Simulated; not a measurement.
# HfO2: H on a O site, part 2 of 4

Aim: put H on a O site into a supercell of HfO2 (Fm-3m host), relax it, and see where its spin, its levels and any extra charge sit.

DFT PBE, scalar-relativistic, plane waves, PAW.

### Step 3. Relaxing the defect cell

Atoms within 3.2 Å of the site are nudged at random by about 0.03 Å, and the nearest get small starting moments, so that symmetry and spin can break.

input.yaml reads:

```yaml
crystal:
  lattice:
    - [-5.115, 5.115, 0.0]
    - [0.0, 5.115, 5.115]
    - [2.5575, 7.6725, -5.115]
  atoms:
    - { symbol: Hf, position: [0.0017344269, -0.0061877432, 0.005180139], spin: 0.5 }
    - { symbol: Hf, position: [0.6659962926, 0.3305448839, 0.3307523809], spin: 0.5 }
    - { symbol: Hf, position: [0.333333, 0.666667, 0.666667] }
    - { symbol: Hf, position: [0.4986017101, 0.5027100956, -0.0017607268], spin: 0.5 }
    - { symbol: Hf, position: [0.166667, 0.833333, 0.333333] }
    - { symbol: Hf, position: [0.833333, 0.166667, 0.666667] }
    - { symbol: Hf, position: [0.0070089882, 0.4943524968, -5.717e-07], spin: 0.5 }
    - { symbol: Hf, position: [0.666667, 0.833333, 0.333333] }
    - { symbol: Hf, position: [0.333333, 0.166667, 0.666667] }
    - { symbol: Hf, position: [0.5, 0.0, 0.0] }
    - { symbol: Hf, position: [0.166667, 0.333333, 0.333333] }
    - { symbol: Hf, position: [0.833333, 0.666667, 0.666667] }
    - { symbol: H, position: [0.7971982801, 0.3293742769, 0.0796963519], spin: 0.5 }
    - { symbol: O, position: [0.458333, 0.666667, 0.416667] }
    - { symbol: O, position: [0.125, 0.0, 0.75] }
    - { symbol: O, position: [0.291667, 0.833333, 0.083333] }
    - { symbol: O, position: [0.958333, 0.166667, 0.416667] }
    - { symbol: O, position: [0.625, 0.5, 0.75] }
    - { symbol: O, position: [0.791667, 0.833333, 0.083333] }
    - { symbol: O, position: [0.458333, 0.166667, 0.416667] }
    - { symbol: O, position: [0.125, 0.5, 0.75] }
    - { symbol: O, position: [0.291667, 0.333333, 0.083333] }
    - { symbol: O, position: [0.958333, 0.666667, 0.416667] }
    - { symbol: O, position: [0.625, 0.0, 0.75] }
    - { symbol: O, position: [0.375, 0.0, 0.25] }
    - { symbol: O, position: [0.041667, 0.333333, 0.583333] }
    - { symbol: O, position: [0.7132284341, 0.6596170212, 0.9200646631] }
    - { symbol: O, position: [0.8832762669, 0.4934108738, 0.2468587075] }
    - { symbol: O, position: [0.541667, 0.833333, 0.583333] }
    - { symbol: O, position: [0.2106972922, 0.1682070895, 0.9154824656] }
    - { symbol: O, position: [0.3760207334, 0.497920781, 0.2519343785] }
    - { symbol: O, position: [0.041667, 0.833333, 0.583333] }
    - { symbol: O, position: [0.6938233117, 0.1664641543, 0.9259798527] }
    - { symbol: O, position: [0.8806969636, -0.0027875633, 0.2469641711] }
    - { symbol: O, position: [0.541667, 0.333333, 0.583333] }
    - { symbol: O, position: [0.208333, 0.666667, 0.916667] }
magnetization:
  spin_polarized: true
basis:
  ecutwfc: 420
  fft_grid_basis: typed
kpoints:
  mp_grid: { grid: [2, 2, 2] }
hamiltonian:
  xc: pbe
  pseudopotentials: { kind: paw }
scf:
  occupations: { method: gaussian, width: 0.05 }
output:
  forces: true
  stress: false
  eigenvalues: false
  bader: false
  write_density: false
  volumetric_format: npy
  populations: true
relax:
  adjacent_minimum: "off"
  max_steps: 30
  f_tol: 0.05
```

Command:

```bash
> dft run input.yaml --threads 4 --pin off --max-ram 10240MiB --backend cpu --events-out ev --progress --plain --runs-dir out
```

Output:

```text
settings of this run that can trade accuracy for cost: output.eigenvalues: false. Do not mix this run's numbers with those of runs without the same settings; the input reference describes each key
Warning: RAYON_NUM_THREADS=4 ignored (pool sized by the plan → 4); use --threads N
Engine: dft, aarch64-unknown-linux-gnu
Pseudopotentials: kind: paw
Pseudopotential: Hf, paw, valence charge 26, recommended cutoff 420 eV (normal), Hf.paw
Pseudopotential: H, paw, valence charge 1, recommended cutoff 420 eV (normal), H.paw
Pseudopotential: O, paw, valence charge 6, recommended cutoff 420 eV (normal), O.paw
Functional definition: PBE
  parameter kappa = 0.804
  parameter beta = 0.06672455060314922
  exchange = pbe_x(kappa = kappa, mu = beta*pi^2/3)
  correlation = pbe_c(beta = beta)
Crystal: 36 atoms, lattice volume = 401.475 Å³
Basis set: ecut = 420 eV, 7857 PW (Γ), exchange–correlation on 100×100×128 points (8 copies of the dense FFT grid, shifted against one another)
Bands: 273, of which v1, the nominal top of the filled ones, is band 226 counted from 1 (225 counted from 0)
Symmetry: 1 space group operations
Space group: P1 (ITA 1), of the structure as read, at distance tolerance 7.4e-5 Å
Magnetic group: BNS 1.1 (UNI 1), of the structure as read, at distance tolerance 7.4e-5 Å
k-points: 8
Non-local potential: Hf, projectors of the file, l = 0: 3, l = 1: 2, l = 2: 2, l = 3: 3
Non-local potential: H, projectors of the file, l = 0: 2, l = 1: 1
Non-local potential: O, projectors of the file, l = 0: 2, l = 1: 2, l = 2: 1
PAW form: soft (Blöchl's): semilocal exchange-correlation on the pseudo side does not see the compensation charge
PAW one-centre angular grid: Hf, 590 points (default); XC on 64 Gauss nodes
PAW one-centre angular grid: H, 110 points (default); XC on 64 Gauss nodes
PAW one-centre angular grid: O, 110 points (default); XC on 64 Gauss nodes
Initial density: superposition of atomic densities (chi_scale 0.1, normalization cell, long waves kept (reshape's long-wave potential 0.31 eV rms))
Starting moments: Σ|m| = 2.5 μB on 5 of 36 sites
Initial wavefunctions: pseudopotential atomic-orbital guess
Functional: x = pbe(κ = 0.804, μ = 0.2195149727645171), c = pbe(β = 0.06672455060314922)
SCF iter   1: F=—  HF=-201788.205596 eV  |F-HF|=—  |Δ(HF+E_count)|=         —  Δρ=4.36e-2 (↑4.08e-2 ↓4.36e-2)  dr2=2.63e1  dr2_m=1.12e-1  M=1.000 μB ∫|m|=1.253 μB  β_m=0.30  ethr=3.10e-3  ⟨swp⟩=5.1  Hψ=12734  notcnv=0  defer=134
Mixer restart at iter 1: flushing history
preconditioner: auto → Kerker (q_TF=auto, 2.782 Å⁻¹)  [metal: Δε(μ)=0.005 eV  Ē_g=18.765 eV  σ=0.050 eV  W_gap=0.06  n_scr=148 (ndim 8)  ℏωp=38.3 eV  f_vac=0.002  D(μ)=13.12/eV (n_scr^D=88)]
spin=Collinear: Kerker preconditioning applied to the charge; magnetization (m = ρ↑ − ρ↓) channel mixes plain (no charge-response kernel on spin).
SCF iter   2: F=—  HF=-201785.190915 eV  |F-HF|=—  |Δ(HF+E_count)|=    3.01e0  Δρ=3.06e-2 (↑2.77e-2 ↓3.06e-2)  dr2=1.45e1  dr2_m=6.85e-2  M=1.000 μB ∫|m|=1.178 μB  β_m=0.57  ethr=3.10e-3  ⟨swp⟩=2.0  Hψ=5123  notcnv=0  defer=648
SCF iter   3: F=—  HF=-201782.346154 eV  |F-HF|=—  |Δ(HF+E_count)|=    2.84e0  Δρ=1.10e-2 (↑1.03e-2 ↓1.10e-2)  dr2=3.65e0  dr2_m=6.38e-3  M=1.000 μB ∫|m|=1.065 μB  β_m=0.58  ethr=3.10e-3  ⟨swp⟩=2.5  Hψ=6817  notcnv=0  defer=645
SCF iter   4: F=—  HF=-201781.701221 eV  |F-HF|=—  |Δ(HF+E_count)|=   6.45e-1  Δρ=5.18e-3 (↑5.18e-3 ↓5.02e-3)  dr2=9.61e-1  dr2_m=8.84e-4  M=0.967 μB ∫|m|=0.998 μB  β_m=0.79  ethr=8.10e-4  ⟨swp⟩=2.6  Hψ=8765  notcnv=0  defer=629
SCF iter   5: F=—  HF=-201781.753886 eV  |F-HF|=—  |Δ(HF+E_count)|=   5.27e-2  Δρ=2.49e-3 (↑2.39e-3 ↓2.49e-3)  dr2=3.24e-1  dr2_m=2.61e-4  M=0.899 μB ∫|m|=0.927 μB  β_m=0.76  ethr=2.13e-4  ⟨swp⟩=2.3  Hψ=7022  notcnv=0  defer=626
SCF iter   6: F=—  HF=-201781.708304 eV  |F-HF|=—  |Δ(HF+E_count)|=   4.56e-2  Δρ=1.12e-3 (↑1.12e-3 ↓1.12e-3)  dr2=8.85e-2  dr2_m=4.03e-4  M=0.791 μB ∫|m|=0.820 μB  β_m=0.85  ethr=7.17e-5  ⟨swp⟩=2.4  Hψ=8241  notcnv=0  defer=620
SCF iter   7: F=—  HF=-201781.721751 eV  |F-HF|=—  |Δ(HF+E_count)|=         —  Δρ=8.75e-4 (↑8.75e-4 ↓8.65e-4)  dr2=3.33e-2  dr2_m=4.53e-4  M=0.653 μB ∫|m|=0.681 μB  β_m=0.85  ethr=1.96e-5  ⟨swp⟩=2.3  Hψ=8424  notcnv=0  defer=601
Mixer restart at iter 7: flushing history
SCF iter   8: F=—  HF=-201781.722999 eV  |F-HF|=—  |Δ(HF+E_count)|=   1.25e-3  Δρ=7.23e-4 (↑6.94e-4 ↓7.23e-4)  dr2=2.30e-2  dr2_m=1.83e-4  M=0.600 μB ∫|m|=0.625 μB  β_m=0.67  ethr=7.38e-6  ⟨swp⟩=3.0  Hψ=8078  notcnv=0  defer=601
SCF iter   9: F=—  HF=-201781.714350 eV  |F-HF|=—  |Δ(HF+E_count)|=   8.65e-3  Δρ=4.26e-4 (↑4.07e-4 ↓4.26e-4)  dr2=1.62e-2  dr2_m=1.76e-4  M=0.584 μB ∫|m|=0.608 μB  β_m=0.84  ethr=5.09e-6  ⟨swp⟩=2.4  Hψ=7200  notcnv=0  defer=601
SCF iter  10: F=—  HF=-201781.713742 eV  |F-HF|=—  |Δ(HF+E_count)|=   6.08e-4  Δρ=3.82e-4 (↑3.82e-4 ↓3.61e-4)  dr2=4.75e-3  dr2_m=5.86e-5  M=0.483 μB ∫|m|=0.508 μB  β_m=0.75  ethr=3.59e-6  ⟨swp⟩=2.0  Hψ=5953  notcnv=0  defer=601
SCF iter  11: F=—  HF=-201781.713061 eV  |F-HF|=—  |Δ(HF+E_count)|=   6.81e-4  Δρ=1.75e-4 (↑1.71e-4 ↓1.75e-4)  dr2=5.77e-4  dr2_m=4.12e-5  M=0.409 μB ∫|m|=0.441 μB  β_m=0.87  ethr=1.05e-6  ⟨swp⟩=2.1  Hψ=6797  notcnv=0  defer=598
SCF iter  12: F=—  HF=-201781.713284 eV  |F-HF|=—  |Δ(HF+E_count)|=   2.23e-4  Δρ=1.13e-4 (↑1.13e-4 ↓6.75e-5)  dr2=1.99e-4  dr2_m=1.69e-5  M=0.376 μB ∫|m|=0.406 μB  β_m=0.94  ethr=1.28e-7  ⟨swp⟩=2.0  Hψ=7963  notcnv=0  defer=598
SCF iter  13: F=—  HF=-201781.713365 eV  |F-HF|=—  |Δ(HF+E_count)|=   8.08e-5  Δρ=8.86e-5 (↑8.86e-5 ↓4.74e-5)  dr2=1.23e-4  dr2_m=9.40e-6  M=0.361 μB ∫|m|=0.390 μB  β_m=0.92  ethr=4.42e-8  ⟨swp⟩=2.0  Hψ=7923  notcnv=0  defer=598
SCF iter  14: F=—  HF=-201781.713388 eV  |F-HF|=—  |Δ(HF+E_count)|=   2.29e-5  Δρ=5.47e-5 (↑5.47e-5 ↓3.26e-5)  dr2=6.56e-5  dr2_m=3.27e-6  M=0.344 μB ∫|m|=0.371 μB  β_m=0.90  ethr=2.73e-8  ⟨swp⟩=2.1  Hψ=7939  notcnv=0  defer=598
SCF iter  15: F=—  HF=-201781.713386 eV  |F-HF|=—  |Δ(HF+E_count)|=   2.06e-6  Δρ=3.92e-5 (↑3.92e-5 ↓3.68e-5)  dr2=2.99e-5  dr2_m=5.07e-7  M=0.333 μB ∫|m|=0.358 μB  β_m=0.84  ethr=1.45e-8  ⟨swp⟩=2.1  Hψ=7939  notcnv=0  defer=598
SCF iter  16: F=-201781.713378 eV  HF=-201781.713383 eV  |F-HF|=4.88e-6  |Δ(HF+E_count)|=   2.28e-6  Δρ=1.84e-5 (↑1.80e-5 ↓1.84e-5)  dr2=6.56e-6  dr2_m=1.16e-7  M=0.329 μB ∫|m|=0.354 μB  ethr=6.62e-9  ⟨swp⟩=2.0  Hψ=12447  notcnv=0
SCF 1 converged in 16 iterations: F = -201781.713378 eV  dr2 = 6.56e-6
relax step   1: F+E_penalty+E_count = -201781.71337837 eV  Δ(F+E_penalty+E_count) = +0.000e0 eV  max|allowed force component| = 1.092e0 eV/Å  Δτ_max = 0.0000 Å  (16 SCF iters, dr2 threshold 6.25e-5 eV, accepted)
[... from here on, the SCF cycles and remarks between the steps are left out ...]
relax step   2: F+E_penalty+E_count = -201782.03492714 eV  Δ(F+E_penalty+E_count) = -3.215e-1 eV  max|allowed force component| = 4.818e-1 eV/Å  Δτ_max = 0.1702 Å  (10 SCF iters, dr2 threshold 7.45e-5 eV, accepted)
relax step   3: F+E_penalty+E_count = -201782.29651544 eV  Δ(F+E_penalty+E_count) = -2.616e-1 eV  max|allowed force component| = 5.925e-1 eV/Å  Δτ_max = 0.2000 Å  (10 SCF iters, dr2 threshold 1.45e-5 eV, accepted)
relax step   4: F+E_penalty+E_count = -201782.39405048 eV  Δ(F+E_penalty+E_count) = -9.754e-2 eV  max|allowed force component| = 6.565e-1 eV/Å  Δτ_max = 0.2000 Å  (12 SCF iters, dr2 threshold 6.84e-5 eV, accepted)
relax step   5: F+E_penalty+E_count = -201782.74838057 eV  Δ(F+E_penalty+E_count) = -3.543e-1 eV  max|allowed force component| = 4.678e-1 eV/Å  Δτ_max = 0.1478 Å  (11 SCF iters, dr2 threshold 1.00e-4 eV, accepted)
relax step   6: F+E_penalty+E_count = -201782.76717084 eV  Δ(F+E_penalty+E_count) = -1.879e-2 eV  max|allowed force component| = 1.236e0 eV/Å  Δτ_max = 0.1952 Å  (8 SCF iters, dr2 threshold 1.00e-4 eV, accepted)
relax step   7: F+E_penalty+E_count = -201783.00409735 eV  Δ(F+E_penalty+E_count) = -2.369e-1 eV  max|allowed force component| = 4.048e-1 eV/Å  Δτ_max = 0.0897 Å  (6 SCF iters, dr2 threshold 1.00e-4 eV, accepted)
relax step   8: F+E_penalty+E_count = -201783.13460305 eV  Δ(F+E_penalty+E_count) = -1.305e-1 eV  max|allowed force component| = 2.894e-1 eV/Å  Δτ_max = 0.2000 Å  (11 SCF iters, dr2 threshold 1.76e-5 eV, accepted)
relax step   9: F+E_penalty+E_count = -201783.15451175 eV  Δ(F+E_penalty+E_count) = -1.991e-2 eV  max|allowed force component| = 3.175e-1 eV/Å  Δτ_max = 0.2000 Å  (9 SCF iters, dr2 threshold 8.99e-6 eV, accepted)
relax step  10: F+E_penalty+E_count = -201783.16883527 eV  Δ(F+E_penalty+E_count) = -1.432e-2 eV  max|allowed force component| = 4.972e-2 eV/Å  Δτ_max = 0.0249 Å  (5 SCF iters, dr2 threshold 5.15e-5 eV, accepted)
relax step  11: F+E_penalty+E_count = -201783.16883874 eV  Δ(F+E_penalty+E_count) = -3.472e-6 eV  max|allowed force component| = 4.951e-2 eV/Å  Δτ_max = 0.0000 Å  (8 SCF iters, accepted)
SCF converged after 8 iterations
Magnetization: 0.9999 μB (226.0000 up, 225.0000 down)
Absolute magnetization: 1.0705 μB (∫|ρ↑−ρ↓|, with the PAW one-centre terms)
Spin contamination: 0.0020 ħ² per cell (⟨S²⟩ above its minimum at these occupations)
Per-site moments (μB) at R_I (Å): [(0.08078495174781868, 0.8258685749667047), (0.07715379951206776, 0.8334587938197038), (0.001445016260431661, 0.8421110668254495), (0.030910454769471702, 0.8475601235907203), (0.008552117379564446, 0.859736006757319), (0.005320290623236117, 0.8602623280347954), (0.02960785070632089, 0.8479711161816805), (0.008636733468420203, 0.8572651497415168), (0.005130218934968121, 0.8616376308659737), (0.0001679995818121017, 0.8443563060780076), (0.0005342956393921716, 0.8414600456455817), (0.0009693422754166232, 0.8751534599035745), (0.01878472295796027, 0.8258685749667047), (0.001502624859166766, 0.8421110668254495), (0.0017642064504219165, 0.8453148087838277), (0.008120623958149425, 0.8466730703419305), (0.008746149090205133, 0.8414600456455817), (-8.037293862996039e-5, 0.8466465312551363), (0.008848032383083484, 0.8465665176778663), (0.00937165661457928, 0.8418788758239026), (-8.326075749765607e-5, 0.8467376321334735), (0.005115409140317996, 0.8672453710321458), (-7.216579000721116e-5, 0.8504801766231768), (-0.00029920766901564145, 0.8443563060780076), (-0.0006855896482152271, 0.8572651497415168), (-2.091768067967797e-5, 0.8635798402096131), (-0.002344441612278142, 0.8475601235907203), (0.010453367287056104, 0.858874989212331), (0.00021249818268134055, 0.8600423053650182), (0.01150687546229507, 0.8595758188365997), (0.011536213760553506, 0.8571066002457219), (0.00015296514662006228, 0.8613224129955848), (0.012652647611375545, 0.8583839091619855), (0.009465996561236641, 0.874198567703216), (-0.0006323852279307804, 0.8602623280347954), (0.0016577347724240315, 0.8494769094976007)]
Free energy (F): -201783.168839 eV
Harris-Foulkes:  -201783.168839 eV  (|F-HF|=3.75e-9)
Internal energy: -201783.168829 eV  (E = F + TS)
E sigma→0 (E₀):  -201783.168834 eV
Entropy (-TS):   -0.000010 eV (-0.000 meV/atom)
Fermi energy:    18.957744 eV
--- Per-component energies (eV) ---
  E_band       = 292.096683
  E_kinetic    = 9099.849007
  E_local      = -70381.129664  (includes V_loc(G=0)·N_el)
  E_nonlocal   = -13813.445963
  E_hartree    = 32235.314569
  E_xc         = -5307.552916
  E_vxc        = -5374.139220  (∫ρ·V_xc dr)
  E_paw        = -86757.469792  (= ΣΔE_a)
  E_vpaw       = 16290.276221  (= ΣTr[D̂ρ^β])
  E_aug_tail   = 0.055936  (compensation charges beyond the density's cutoff)
  E_ewald      = -66858.790005
  E_smearing   = -0.000010  (= −TS)
  E_closure    = 0.000000  (closes the sum)
  Σ components = -201783.168839   (vs F -201783.168839, Δ=0.00e0)
--- Forces (eV/Å), atoms counted from 1 ---
  atom   1  Hf    -0.00491369    -0.02279226    -0.00891024
  atom   2  Hf     0.00739580    -0.00803192     0.04950855
  atom   3  Hf     0.02837139     0.01456892    -0.02333709
  atom   4  Hf    -0.00264473     0.00271333     0.02513390
  atom   5  Hf    -0.01835470    -0.01126280     0.00418243
  atom   6  Hf    -0.00374711     0.01570160    -0.02477217
  atom   7  Hf    -0.00163956     0.00560686     0.01891533
  atom   8  Hf    -0.03172613    -0.03928202    -0.00714297
  atom   9  Hf     0.03322657     0.01323110    -0.02231124
  atom  10  Hf     0.00017163    -0.01018726    -0.01331290
  atom  11  Hf    -0.01250472    -0.02883977     0.02111470
  atom  12  Hf     0.01710525     0.02867686    -0.02589765
  atom  13  H     -0.01571073    -0.01526238    -0.03152331
  atom  14  O      0.00536857     0.00308644     0.01160714
  atom  15  O      0.00572197     0.02007893     0.00331307
  atom  16  O      0.02920089    -0.00758370     0.00959856
  atom  17  O     -0.00467539     0.02593068    -0.01878533
  atom  18  O     -0.02390150    -0.00306492     0.01258924
  atom  19  O      0.00212766     0.03892534     0.01598440
  atom  20  O      0.00800482    -0.00882998    -0.02449297
  atom  21  O     -0.00592566    -0.02237406     0.00639977
  atom  22  O      0.01509507     0.03539934    -0.01961974
  atom  23  O      0.00437338    -0.00393896     0.00093524
  atom  24  O     -0.00034948    -0.00809096     0.00727220
  atom  25  O      0.00882581     0.01659823    -0.00719355
  atom  26  O     -0.01692543    -0.00692453     0.00133841
  atom  27  O     -0.01191375    -0.02071129     0.03708607
  atom  28  O     -0.01335305     0.04056800    -0.00478915
  atom  29  O      0.00378948     0.00177251     0.00281078
  atom  30  O     -0.00518864    -0.04102455     0.00563072
  atom  31  O      0.04585477    -0.01176417    -0.00933828
  atom  32  O      0.00737388     0.00394562     0.01207709
  atom  33  O     -0.04004109     0.00291690    -0.00852158
  atom  34  O     -0.02109696    -0.01247101    -0.00472779
  atom  35  O     -0.00234278    -0.01117187     0.00160930
  atom  36  O      0.01496251     0.02389998     0.00756925
  max |Σ_I F_I| component: 1.44e-5 eV/Å
--- Relaxed structure (11 steps of the walk, 11 accepted, 0 SCFs on fresh bases) ---
  F+E_penalty+E_count = -201783.16883874 eV   max|allowed force component| = 4.951e-2 eV/Å
  atoms:
    - { symbol: Hf, position: [-0.006164501036587078, 0.010133912791815716, 0.002141395371092328] }
    - { symbol: Hf, position: [0.6703743343464617, 0.329039432181811, 0.3299106411476107] }
    - { symbol: Hf, position: [0.3339310607543369, 0.6659029442324813, 0.6660827373186937] }
    - { symbol: Hf, position: [0.49335330191740606, 0.5011830972735549, -0.0002517282173224722] }
    - { symbol: Hf, position: [0.16914126305790808, 0.8324408375960054, 0.33252341777113276] }
    - { symbol: Hf, position: [0.8355924028080236, 0.1651434990769594, 0.6664803856170183] }
    - { symbol: Hf, position: [0.0051691618490813385, 0.5014057169758942, 3.717982446582724e-5] }
    - { symbol: Hf, position: [0.6663778043259057, 0.8332077410413741, 0.3323809524615139] }
    - { symbol: Hf, position: [0.33288388324301865, 0.16512607212495584, 0.6663015552453049] }
    - { symbol: Hf, position: [0.4995752970811827, -0.005275879560586954, 0.006224181202627246] }
    - { symbol: Hf, position: [0.16950926111126532, 0.32726664678737016, 0.3335612742510655] }
    - { symbol: Hf, position: [0.8361060716181146, 0.6647562293782877, 0.6630876362251852] }
    - { symbol: H, position: [0.8042438437120092, 0.2960488397349642, 0.1030672866655453] }
    - { symbol: O, position: [0.4600927244467215, 0.6425475897074502, 0.4362454990651906] }
    - { symbol: O, position: [0.138188036624444, -0.033138467957354034, 0.7567180679233636] }
    - { symbol: O, position: [0.2878902888248934, 0.8608028328136864, 0.0687718612413063] }
    - { symbol: O, position: [0.9578403543297264, 0.19473891558326265, 0.4040316598328721] }
    - { symbol: O, position: [0.6116249360125721, 0.5318691621465133, 0.7345957784187915] }
    - { symbol: O, position: [0.7837985173378692, 0.8594367108057782, 0.06753826226254622] }
    - { symbol: O, position: [0.4418774114495455, 0.196313961778719, 0.4054941990120929] }
    - { symbol: O, position: [0.12207799765701675, 0.5314869928805617, 0.7345057014341405] }
    - { symbol: O, position: [0.2984904009648302, 0.3050541701324401, 0.09656900455600097] }
    - { symbol: O, position: [0.9743546990998815, 0.6319288675828953, 0.4215850746966898] }
    - { symbol: O, position: [0.6290544683462771, -0.03441670644935135, 0.7761004612905493] }
    - { symbol: O, position: [0.38438509093372697, -0.0313121575465877, 0.26392219183202176] }
    - { symbol: O, position: [0.041445420721731, 0.31245552882154704, 0.6038529754469077] }
    - { symbol: O, position: [0.7246289516775961, 0.6128208595313672, 0.9375108512813408] }
    - { symbol: O, position: [0.8500165144821134, 0.5288849549550259, 0.23337685188605564] }
    - { symbol: O, position: [0.5517761706581377, 0.8633394225328177, 0.5663185107929332] }
    - { symbol: O, position: [0.1826079738786125, 0.2002064477145989, 0.9018884150973505] }
    - { symbol: O, position: [0.3897159645290005, 0.5283463618277014, 0.23250367155418578] }
    - { symbol: O, position: [0.018614224396990807, 0.8635565269909584, 0.5667272112625038] }
    - { symbol: O, position: [0.7151032980514812, 0.20031365777132326, 0.9018987408051748] }
    - { symbol: O, position: [0.8795024913343179, -0.022062928700736173, 0.2630413030551575] }
    - { symbol: O, position: [0.5570942516126991, 0.29250202153767335, 0.5939112071294621] }
    - { symbol: O, position: [0.20967632764168714, 0.6449055524048211, 0.9358303970394286] }
--- Löwdin populations: 36 sites ---
  site symbol       q [e]    m [muB]
     0     Hf     24.7250     0.3009
     1     Hf     24.7125     0.2812
     2     Hf     24.5764     0.0056
     3     Hf     24.6456     0.1078
     4     Hf     24.5430     0.0245
     5     Hf     24.5461     0.0150
     6     Hf     24.6434     0.1012
     7     Hf     24.5456     0.0257
     8     Hf     24.5448     0.0144
     9     Hf     24.5533     0.0016
    10     Hf     24.5602     0.0023
    11     Hf     24.5270     0.0023
    12      H      1.2355    -0.0082
    13      O      6.6815     0.0022
    14      O      6.6828     0.0025
    15      O      6.6762     0.0090
    16      O      6.6729     0.0100
    17      O      6.6797     0.0002
    18      O      6.6758     0.0096
    19      O      6.6724     0.0104
    20      O      6.6794     0.0002
    21      O      6.6810     0.0051
    22      O      6.6820     0.0000
    23      O      6.6884    -0.0003
    24      O      6.6689    -0.0008
    25      O      6.6712    -0.0001
    26      O      6.6773    -0.0030
    27      O      6.6727     0.0077
    28      O      6.6740     0.0002
    29      O      6.6750     0.0089
    30      O      6.6719     0.0085
    31      O      6.6740     0.0001
    32      O      6.6736     0.0098
    33      O      6.6688     0.0065
    34      O      6.6760    -0.0005
    35      O      6.6500     0.0045
  spilling = 0.002474 (of n_electrons = 451.000000)
settings of this run that can trade accuracy for cost: output.eigenvalues: false. Do not mix this run's numbers with those of runs without the same settings; the input reference describes each key
```

Run time: 10 min. Hardware: 4 threads of Arm Neoverse V1, shared host; peak memory 2.9 GiB.

```
step  energy from step 1 (eV)  largest force component (eV/Å)
   1                    0.000                           1.092
   2                   -0.322                           0.482
   3                   -0.583                           0.592
   4                   -0.681                           0.656
   5                   -1.035                           0.468
   6                   -1.054                           1.236
   7                   -1.291                           0.405
   8                   -1.421                           0.289
   9                   -1.441                           0.317
  10                   -1.455                           0.050
  11                   -1.455                           0.050
```

(Part 2 of 4 ends here.)
